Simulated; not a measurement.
# Molecular dynamics of SnPHO5

Input:

```yaml
accuracy: low
crystal:
  lattice:
    - [-3.1854206245, 2.805631412, 6.7797728038]
    - [3.0068393729, -2.5156350224, 6.7797728038]
    - [4.5692965426, 5.3212664344, 0.0]
  atoms:
    - { symbol: Sn, position: [0.26813046, 0.24947221, 0.24930948] }
    - { symbol: Sn, position: [0.02001662, -0.01683448, 0.02444563] }
    - { symbol: H, position: [0.03758347, 0.6272867, 0.96959245] }
    - { symbol: H, position: [0.41865038, 0.86115924, 0.60877629] }
    - { symbol: P, position: [0.56492276, 0.21685657, 0.88160838] }
    - { symbol: P, position: [0.97761698, 0.27761683, 0.62011581] }
    - { symbol: O, position: [0.06555837, 0.20620062, 0.10414934] }
    - { symbol: O, position: [0.11159484, 0.54602413, 0.23752674] }
    - { symbol: O, position: [0.1688499, 0.22642204, 0.53057541] }
    - { symbol: O, position: [0.54535717, 0.39971734, 0.76827136] }
    - { symbol: O, position: [0.72672986, 0.13572813, 0.03342686] }
    - { symbol: O, position: [0.82336373, 0.32277467, 0.46866219] }
    - { symbol: O, position: [0.99251637, 0.11003978, 0.75043275] }
    - { symbol: O, position: [0.38546005, 0.29313448, 1.00056454] }
    - { symbol: O, position: [0.41762814, 0.94606539, 0.26631261] }
    - { symbol: O, position: [0.50574765, 0.22084201, 0.39447139] }
    - { symbol: Sn, position: [0.75666313, 0.73108026, 0.74115472] }
    - { symbol: Sn, position: [0.50910261, 0.49824285, 0.49741401] }
    - { symbol: H, position: [0.54743752, 0.12193048, 0.5029209] }
    - { symbol: H, position: [0.98113481, 0.32286386, 0.04474825] }
    - { symbol: P, position: [0.06125766, 0.70561936, 0.39469279] }
    - { symbol: P, position: [0.44930536, 0.7852991, 0.11646176] }
    - { symbol: O, position: [0.52810789, 0.72848272, 0.61725642] }
    - { symbol: O, position: [0.60277799, 0.05731253, 0.71710387] }
    - { symbol: O, position: [0.63846455, 0.74687748, 0.02073511] }
    - { symbol: O, position: [0.04962804, 0.8782596, 0.28382637] }
    - { symbol: O, position: [0.23052066, 0.64680043, 0.52569657] }
    - { symbol: O, position: [0.30041354, 0.83021517, 0.95537254] }
    - { symbol: O, position: [0.48004085, 0.58886993, 0.21392074] }
    - { symbol: O, position: [0.8809727, 0.73737054, 0.48752259] }
    - { symbol: O, position: [0.91054031, 0.4467885, 0.76613098] }
    - { symbol: O, position: [0.97633776, 0.74965674, 0.89975287] }
basis:
  ecutwfc: 420.0
kpoints:
  mp_grid: { grid: [1, 1, 1] }
hamiltonian:
  xc: pbe
scf:
  occupations: { method: fermi_dirac, width: 0.05 }
  lower_state_search: "off"
md:
  timestep: 0.5
  n_steps: 400
  ensemble: nve
  temperature: 1120.0
  initial_velocities: maxwell_boltzmann
  seed: 960289
```

Launched with:

```bash
$ dft run input.yaml --threads 1 --pin off --max-ram 3072MiB --backend cpu --events-out ev --progress --plain --runs-dir out
```

It goes on from the last frame of an earlier run, with new velocities.

Output, in part (step lines):

```
md step     0: t =     0.00 fs  T =  1120.0 K  F+E_penalty+E_count = -38536.49287986 eV  E_kin = 4.487907 eV  conserved = -38532.00497270 eV  (9 SCF iters)
md step     1: t =     0.50 fs  T =  1118.4 K  F+E_penalty+E_count = -38536.48593120 eV  E_kin = 4.481510 eV  conserved = -38532.00442125 eV  (8 SCF iters)
md step     2: t =     1.00 fs  T =  1111.8 K  F+E_penalty+E_count = -38536.45911863 eV  E_kin = 4.455130 eV  conserved = -38532.00398817 eV  (8 SCF iters)
md step     3: t =     1.50 fs  T =  1101.9 K  F+E_penalty+E_count = -38536.41897530 eV  E_kin = 4.415257 eV  conserved = -38532.00371780 eV  (8 SCF iters)
md step     4: t =     2.00 fs  T =  1089.6 K  F+E_penalty+E_count = -38536.36971512 eV  E_kin = 4.366234 eV  conserved = -38532.00348065 eV  (8 SCF iters)
md step     5: t =     2.50 fs  T =  1076.0 K  F+E_penalty+E_count = -38536.31486663 eV  E_kin = 4.311627 eV  conserved = -38532.00323968 eV  (5 SCF iters)
md step     6: t =     3.00 fs  T =  1061.8 K  F+E_penalty+E_count = -38536.25781837 eV  E_kin = 4.254718 eV  conserved = -38532.00310057 eV  (4 SCF iters)
md step     7: t =     3.50 fs  T =  1047.5 K  F+E_penalty+E_count = -38536.20043863 eV  E_kin = 4.197286 eV  conserved = -38532.00315243 eV  (4 SCF iters)
[... lines left out ...]
md step   400: t =   200.00 fs  T =   822.5 K  F+E_penalty+E_count = -38535.29993446 eV  E_kin = 3.295972 eV  conserved = -38532.00396252 eV  (9 SCF iters)
```

The steps, from the saved trajectory:

| time (fs) | T (K) | potential energy less start (eV) | conserved less start (meV/atom) |
| --- | --- | --- | --- |
| 0.0 | 1120 | 0.000 | 0.00 |
| 6.5 | 933 | 0.750 | 0.06 |
| 13.0 | 844 | 1.109 | 0.07 |
| 19.5 | 853 | 1.070 | 0.05 |
| 26.0 | 801 | 1.278 | 0.06 |
| 32.5 | 928 | 0.773 | 0.06 |
| 39.0 | 766 | 1.422 | 0.08 |
| 45.5 | 689 | 1.728 | 0.04 |
| 52.0 | 676 | 1.779 | 0.05 |
| 58.5 | 755 | 1.465 | 0.02 |
| 65.0 | 820 | 1.204 | 0.05 |
| 71.5 | 871 | 1.002 | 0.07 |
| 78.0 | 884 | 0.946 | 0.02 |
| 84.5 | 752 | 1.477 | 0.06 |
| 91.0 | 721 | 1.600 | 0.04 |
| 97.5 | 814 | 1.230 | 0.06 |
| 104.0 | 754 | 1.470 | 0.07 |
| 110.5 | 930 | 0.762 | -0.01 |
| 117.0 | 924 | 0.787 | 0.08 |
| 123.5 | 801 | 1.279 | 0.02 |
| 130.0 | 833 | 1.149 | -0.01 |
| 136.5 | 816 | 1.221 | 0.09 |
| 143.0 | 924 | 0.786 | 0.02 |
| 149.5 | 936 | 0.739 | 0.07 |
| 156.0 | 930 | 0.761 | 0.05 |
| 162.5 | 932 | 0.756 | 0.05 |
| 169.0 | 855 | 1.064 | 0.05 |
| 175.5 | 828 | 1.172 | 0.08 |
| 182.0 | 965 | 0.622 | 0.01 |
| 188.5 | 924 | 0.787 | 0.05 |
| 195.0 | 850 | 1.084 | 0.06 |

The run went to its last step. The conserved energy stayed within 0.15 meV per atom of its start (net change 0.032 meV per atom), so the integration is sound. A run of 0.2 ps of so small a system gives no equilibrium averages. Limits of this set-up: coarse k mesh, low accuracy level.

Mean squared displacements from the first frame to the last, about the centre of mass: Sn 0.03 Å², H 0.71 Å², P 0.05 Å², O 0.09 Å².

Last frame:

```xyz
32
Lattice="-3.1854 2.8056 6.7798 3.0068 -2.5156 6.7798 4.5693 5.3213 0.0000" Properties=species:S:1:pos:R:3
Sn 1.099 1.477 3.450
Sn -0.265 0.132 0.082
H 5.573 3.526 5.017
H 3.969 2.248 8.643
P 2.884 5.945 5.086
P 0.609 5.246 8.368
O 1.117 0.228 1.686
O 2.379 0.339 4.359
O 2.520 2.630 2.446
O 3.101 4.765 5.998
O -1.808 1.989 5.851
O 0.632 3.794 7.814
O 0.570 6.234 7.188
O 4.226 5.765 4.228
O 2.749 0.314 9.416
O 1.131 2.861 5.132
Sn 3.186 4.273 10.266
Sn 2.249 2.810 6.766
H 0.917 3.711 4.779
H -1.155 3.094 8.081
P 3.656 0.438 5.161
P 1.392 0.085 8.505
O 3.104 2.701 8.633
O 1.600 5.540 4.240
O 0.306 -0.035 9.750
O 3.792 -0.608 6.275
O 3.850 1.780 6.031
O 6.080 3.967 7.933
O 1.042 1.113 7.459
O 1.743 3.006 10.981
O 2.128 5.517 8.952
O 3.012 5.634 11.930
```

The run took 17 min on 1 thread of Arm Neoverse V2, with other jobs on the host, peak memory 0.51 GiB.
